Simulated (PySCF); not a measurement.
# HgF radical: EPR parameters

Wanted: EPR parameters for HgF radical (`[F][Hg]`).

Programs: PySCF 2.14.0, with routines of our own; each step states its level. All values are computed. Atoms count from 0.

**What was measured.**

From Feng, Duignan, Autschbach, Electron-nucleus hyperfine coupling calculated from restricted active space wavefunctions and an exact two-component Hamiltonian: a(iso) of 199Hg (phase not stated) 22127 MHz; a(iso) of 19F (phase not stated) 578 MHz.

The results are compared with them further down.

### Step 1. The system as given

2 atoms, charge 0, multiplicity 2; geometry from: GFN2-xTB.

### Step 2. Relaxing the molecule at PBE0-D3(BJ)/def2-SVP

Job settings and geometry (Å):

```
{"job": {"xc": "PBE0", "basis": "def2-SVP", "d3": "d3bj", "grid": 1, "maxiter": 30, "shake": 0.01, "kind": "geom"}, "charge": 0, "multiplicity": 2}
F      1.166010    -0.029180     0.002220
Hg    -1.148520     0.000360    -0.014340
```

Launch:

```sh
> OMP_NUM_THREADS=1 python heavy_run.py task.json out
```

One launch serves the whole session: the jobs run in the order shown.

Output:

```text
step   0  E = -253.09702622  max force = 0.025053
step   1  E = -253.10467008  max force = 0.010813
step   2  E = -253.10531349  max force = 0.000072
step   3  E = -253.10531370  max force = 0.000022
optimisation converged
```

Run time: 3.8 s. Hardware: 1 thread of Arm Neoverse V2, shared host; peak memory 0.26 GiB.

Step by step:

```
step  energy from step 0 (eV)  largest force component (eV/Å)
   0                   0.0000                          1.2883
   1                  -0.2080                          0.5560
   2                  -0.2255                          0.0037
   3                  -0.2255                          0.0011
```

The bond:

```
  bond  before (Å)  after (Å)  change (Å)
F0–Hg1       2.315      2.058      -0.257
```

The end geometry stands in the next job.

| at the end point | value |
| --- | --- |
| point group (found at 0.08 Å tolerance) | Cinfv |
| rotational constants (GHz, main isotopes) | 6.872, 6.872 |
| dipole moment (D) | 2.77 |
| ⟨S²⟩ | 0.757 |

### Step 3. EPR parameters: BP86/pcH-1 Hg:dyall-v2z (BP86), spin–orbit

Job settings and geometry (Å):

```
{"job": {"kind": "hepr", "xc": "BP86", "basis": {"default": "pcH-1", "Hg": "dyall-v2z"}, "rel": "so"}, "charge": 0, "multiplicity": 2}
F      1.037610    -0.024438     0.001559
Hg    -1.020157    -0.004367    -0.013628
```

Level: BP86/pcH-1 Hg:dyall-v2z EPR parameters from three collinear SCF solutions, X2C with spin-orbit coupling, screened-nuclear two-electron part, Gaussian nuclei, gas phase.

Output:

```text
spin-free SCF
coarse grid: 14144 points
cycle   1  E = -19728.0688693018  dE = -6.931e-01  |g| = 8.711e-01  |ddm| = 1.298e+00
cycle   2  E = -19720.3084379252  dE =  7.760e+00  |g| = 3.465e+00  |ddm| = 2.729e+00
cycle   3  E = -19728.1472138584  dE = -7.839e+00  |g| = 5.643e-01  |ddm| = 2.535e+00
cycle   4  E = -19728.1835192687  dE = -3.631e-02  |g| = 4.738e-01  |ddm| = 8.165e-01
cycle   5  E = -19728.2247849042  dE = -4.127e-02  |g| = 1.720e-01  |ddm| = 1.194e-01
cycle   6  E = -19728.2337169703  dE = -8.932e-03  |g| = 9.382e-02  |ddm| = 8.448e-02
cycle   7  E = -19728.2371307069  dE = -3.414e-03  |g| = 2.670e-02  |ddm| = 1.126e-01
cycle   8  E = -19728.2373039946  dE = -1.733e-04  |g| = 4.629e-03  |ddm| = 1.715e-02
cycle   9  E = -19728.2373092701  dE = -5.275e-06  |g| = 1.084e-03  |ddm| = 3.503e-03
final grid: 27016 points
cycle  10  E = -19728.2291200039  dE = -7.648e-04  |g| = 9.556e-03  |ddm| = 4.284e-03
cycle  11  E = -19728.2290700151  dE =  4.999e-05  |g| = 1.213e-02  |ddm| = 1.492e-02
cycle  12  E = -19728.2290821754  dE = -1.216e-05  |g| = 1.072e-02  |ddm| = 2.181e-02
cycle  13  E = -19728.2291243014  dE = -4.213e-05  |g| = 1.263e-03  |ddm| = 1.032e-02
cycle  14  E = -19728.2291244411  dE = -1.397e-07  |g| = 6.167e-05  |ddm| = 4.589e-04
cycle  15  E = -19728.2291244420  dE = -8.949e-10  |g| = 8.837e-06  |ddm| = 4.682e-05
converged SCF energy = -19728.2291244420
two-component SCF, magnetisation along principal axis 1
cycle   1  E = -19716.4162291798  dE = -1.972e+04  |FDS-SDF| = 5.764e+02
cycle   2  E = -19749.0082657295  dE = -3.259e+01  |FDS-SDF| = 9.533e-01
cycle   3  E = -19749.0084374725  dE = -1.717e-04  |FDS-SDF| = 1.917e-01
cycle   4  E = -19749.0072662589  dE =  1.171e-03  |FDS-SDF| = 1.849e-01
cycle   5  E = -19749.0077476349  dE = -4.814e-04  |FDS-SDF| = 8.199e-02
cycle   6  E = -19749.0089123483  dE = -1.165e-03  |FDS-SDF| = 1.744e-02
cycle   7  E = -19749.0089488946  dE = -3.655e-05  |FDS-SDF| = 3.661e-03
cycle   8  E = -19749.0089503461  dE = -1.452e-06  |FDS-SDF| = 2.582e-04
cycle   9  E = -19749.0089503542  dE = -8.113e-09  |FDS-SDF| = 7.681e-05
converged, E = -19749.0089503542
two-component SCF, magnetisation along principal axis 2
cycle   1  E = -19716.4162291797  dE = -1.972e+04  |FDS-SDF| = 5.764e+02
cycle   2  E = -19749.0082792406  dE = -3.259e+01  |FDS-SDF| = 9.533e-01
cycle   3  E = -19749.0084464319  dE = -1.672e-04  |FDS-SDF| = 1.917e-01
cycle   4  E = -19749.0072210733  dE =  1.225e-03  |FDS-SDF| = 1.857e-01
cycle   5  E = -19749.0077095232  dE = -4.884e-04  |FDS-SDF| = 8.362e-02
cycle   6  E = -19749.0089274509  dE = -1.218e-03  |FDS-SDF| = 1.728e-02
cycle   7  E = -19749.0089626542  dE = -3.520e-05  |FDS-SDF| = 3.666e-03
cycle   8  E = -19749.0089641088  dE = -1.455e-06  |FDS-SDF| = 2.607e-04
cycle   9  E = -19749.0089641171  dE = -8.247e-09  |FDS-SDF| = 7.762e-05
converged, E = -19749.0089641171
two-component SCF, magnetisation along principal axis 3
cycle   1  E = -19716.4162291800  dE = -1.972e+04  |FDS-SDF| = 5.764e+02
cycle   2  E = -19749.0082792408  dE = -3.259e+01  |FDS-SDF| = 9.533e-01
cycle   3  E = -19749.0084464324  dE = -1.672e-04  |FDS-SDF| = 1.917e-01
cycle   4  E = -19749.0072210727  dE =  1.225e-03  |FDS-SDF| = 1.857e-01
cycle   5  E = -19749.0077095229  dE = -4.885e-04  |FDS-SDF| = 8.362e-02
cycle   6  E = -19749.0089274511  dE = -1.218e-03  |FDS-SDF| = 1.728e-02
cycle   7  E = -19749.0089626547  dE = -3.520e-05  |FDS-SDF| = 3.666e-03
cycle   8  E = -19749.0089641089  dE = -1.454e-06  |FDS-SDF| = 2.607e-04
cycle   9  E = -19749.0089641172  dE = -8.244e-09  |FDS-SDF| = 7.762e-05
converged, E = -19749.0089641172

g tensor 1.95171 1.95171 1.99135   isotropic 1.96492

Hyperfine (MHz)
atom isotope      a_iso        A1        A2        A3
  0    19F       -8.43    -779.23    -779.23    1533.19
  1  199Hg    16046.86   15821.29   15821.29   16498.01

Field gradients (au) and densities at the nuclei (bohr^-3)
atom        Vxx        Vyy        Vzz        centre      nuclear mean
  0 F     -1.2440    -1.2440     2.4880        453.144        453.124
  1 Hg     1.2083     1.2083    -2.4166    2332028.981    2133670.879
without picture change
  1 Hg                          -4.1190                   6127970.585
```

Run time: 30 s. Hardware: 1 thread of Arm Neoverse V2, shared host; peak memory 0.6 GiB.

From this job:

```csv
quantity,value
g(iso),1.9649
```

Mulliken spin populations:

```
atom  value (e)
  F0       0.33
 Hg1       0.67
```

### Step 4. EPR parameters: PBE/pcH-1 Hg:dyall-v2z (PBE), spin–orbit

Job settings and geometry (Å):

```
{"job": {"kind": "hepr", "xc": "PBE", "basis": {"default": "pcH-1", "Hg": "dyall-v2z"}, "rel": "so"}, "charge": 0, "multiplicity": 2}
F      1.037610    -0.024438     0.001559
Hg    -1.020157    -0.004367    -0.013628
```

With the program's defaults for keys left out, this is: PBE/pcH-1 Hg:dyall-v2z EPR parameters from three collinear SCF solutions, X2C with spin-orbit coupling, screened-nuclear two-electron part, Gaussian nuclei, gas phase.

Output:

```text
spin-free SCF
coarse grid: 14144 points
cycle   1  E = -19725.6799823129  dE = -6.979e-01  |g| = 1.648e+00  |ddm| = 1.297e+00
cycle   2  E = -19717.7996890539  dE =  7.880e+00  |g| = 3.448e+00  |ddm| = 2.735e+00
cycle   3  E = -19725.2389293982  dE = -7.439e+00  |g| = 1.330e+00  |ddm| = 2.826e+00
cycle   4  E = -19725.8113210831  dE = -5.724e-01  |g| = 3.273e-01  |ddm| = 8.046e-01
cycle   5  E = -19725.8418119701  dE = -3.049e-02  |g| = 2.860e-01  |ddm| = 5.194e-01
cycle   6  E = -19725.8380681384  dE =  3.744e-03  |g| = 1.579e-01  |ddm| = 2.012e-01
cycle   7  E = -19725.8465015375  dE = -8.433e-03  |g| = 7.957e-02  |ddm| = 9.333e-02
cycle   8  E = -19725.8485831437  dE = -2.082e-03  |g| = 3.747e-02  |ddm| = 4.486e-02
cycle   9  E = -19725.8491320479  dE = -5.489e-04  |g| = 6.315e-03  |ddm| = 3.312e-02
cycle  10  E = -19725.8491492825  dE = -1.723e-05  |g| = 1.380e-03  |ddm| = 7.647e-03
cycle  11  E = -19725.8491497709  dE = -4.883e-07  |g| = 4.337e-04  |ddm| = 1.293e-03
final grid: 27016 points
cycle  12  E = -19725.8440601614  dE = -3.288e-04  |g| = 7.757e-02  |ddm| = 6.172e-04
cycle  13  E = -19725.8440600914  dE =  7.000e-08  |g| = 1.046e-03  |ddm| = 7.560e-04
cycle  14  E = -19725.8440596510  dE =  4.404e-07  |g| = 1.839e-03  |ddm| = 1.470e-03
cycle  15  E = -19725.8440600973  dE = -4.463e-07  |g| = 5.747e-04  |ddm| = 1.478e-03
cycle  16  E = -19725.8440602113  dE = -1.140e-07  |g| = 4.280e-05  |ddm| = 5.445e-04
cycle  17  E = -19725.8440602118  dE = -4.839e-10  |g| = 5.678e-06  |ddm| = 2.854e-05
converged SCF energy = -19725.8440602118
two-component SCF, magnetisation along principal axis 1
cycle   1  E = -19714.0350406900  dE = -1.971e+04  |FDS-SDF| = 5.763e+02
cycle   2  E = -19746.6149145557  dE = -3.258e+01  |FDS-SDF| = 9.547e-01
cycle   3  E = -19746.6150831433  dE = -1.686e-04  |FDS-SDF| = 1.919e-01
cycle   4  E = -19746.6138844989  dE =  1.199e-03  |FDS-SDF| = 1.856e-01
cycle   5  E = -19746.6143526568  dE = -4.682e-04  |FDS-SDF| = 8.328e-02
cycle   6  E = -19746.6155622476  dE = -1.210e-03  |FDS-SDF| = 1.741e-02
cycle   7  E = -19746.6155984321  dE = -3.618e-05  |FDS-SDF| = 3.633e-03
cycle   8  E = -19746.6155998680  dE = -1.436e-06  |FDS-SDF| = 2.522e-04
cycle   9  E = -19746.6155998757  dE = -7.742e-09  |FDS-SDF| = 7.820e-05
converged, E = -19746.6155998757
two-component SCF, magnetisation along principal axis 2
cycle   1  E = -19714.0350406898  dE = -1.971e+04  |FDS-SDF| = 5.763e+02
cycle   2  E = -19746.6149281397  dE = -3.258e+01  |FDS-SDF| = 9.547e-01
cycle   3  E = -19746.6150920438  dE = -1.639e-04  |FDS-SDF| = 1.919e-01
cycle   4  E = -19746.6138368819  dE =  1.255e-03  |FDS-SDF| = 1.864e-01
cycle   5  E = -19746.6143119830  dE = -4.751e-04  |FDS-SDF| = 8.497e-02
cycle   6  E = -19746.6155774302  dE = -1.265e-03  |FDS-SDF| = 1.725e-02
cycle   7  E = -19746.6156122535  dE = -3.482e-05  |FDS-SDF| = 3.639e-03
cycle   8  E = -19746.6156136924  dE = -1.439e-06  |FDS-SDF| = 2.548e-04
cycle   9  E = -19746.6156137000  dE = -7.592e-09  |FDS-SDF| = 7.909e-05
converged, E = -19746.6156137000
two-component SCF, magnetisation along principal axis 3
cycle   1  E = -19714.0350406901  dE = -1.971e+04  |FDS-SDF| = 5.763e+02
cycle   2  E = -19746.6149281397  dE = -3.258e+01  |FDS-SDF| = 9.547e-01
cycle   3  E = -19746.6150920440  dE = -1.639e-04  |FDS-SDF| = 1.919e-01
cycle   4  E = -19746.6138368815  dE =  1.255e-03  |FDS-SDF| = 1.864e-01
cycle   5  E = -19746.6143119827  dE = -4.751e-04  |FDS-SDF| = 8.497e-02
cycle   6  E = -19746.6155774303  dE = -1.265e-03  |FDS-SDF| = 1.725e-02
cycle   7  E = -19746.6156122535  dE = -3.482e-05  |FDS-SDF| = 3.639e-03
cycle   8  E = -19746.6156136924  dE = -1.439e-06  |FDS-SDF| = 2.548e-04
cycle   9  E = -19746.6156137001  dE = -7.647e-09  |FDS-SDF| = 7.909e-05
converged, E = -19746.6156137001

g tensor 1.95255 1.95255 1.99161   isotropic 1.96557

Hyperfine (MHz)
atom isotope      a_iso        A1        A2        A3
  0    19F       18.85    -742.63    -742.62    1541.81
  1  199Hg    15970.91   15749.41   15749.41   16413.90

Field gradients (au) and densities at the nuclei (bohr^-3)
atom        Vxx        Vyy        Vzz        centre      nuclear mean
  0 F     -1.2242    -1.2242     2.4484        452.534        452.514
  1 Hg     1.2296     1.2296    -2.4591    2330143.549    2131576.086
without picture change
  1 Hg                          -4.1781                   6123165.085
```

It took 34 s on 1 thread of Arm Neoverse V2, shared host; peak memory 0.6 GiB.

From this job:

```
quantity   value
  g(iso)  1.9656
```

(Continued in part 2 of 2.)
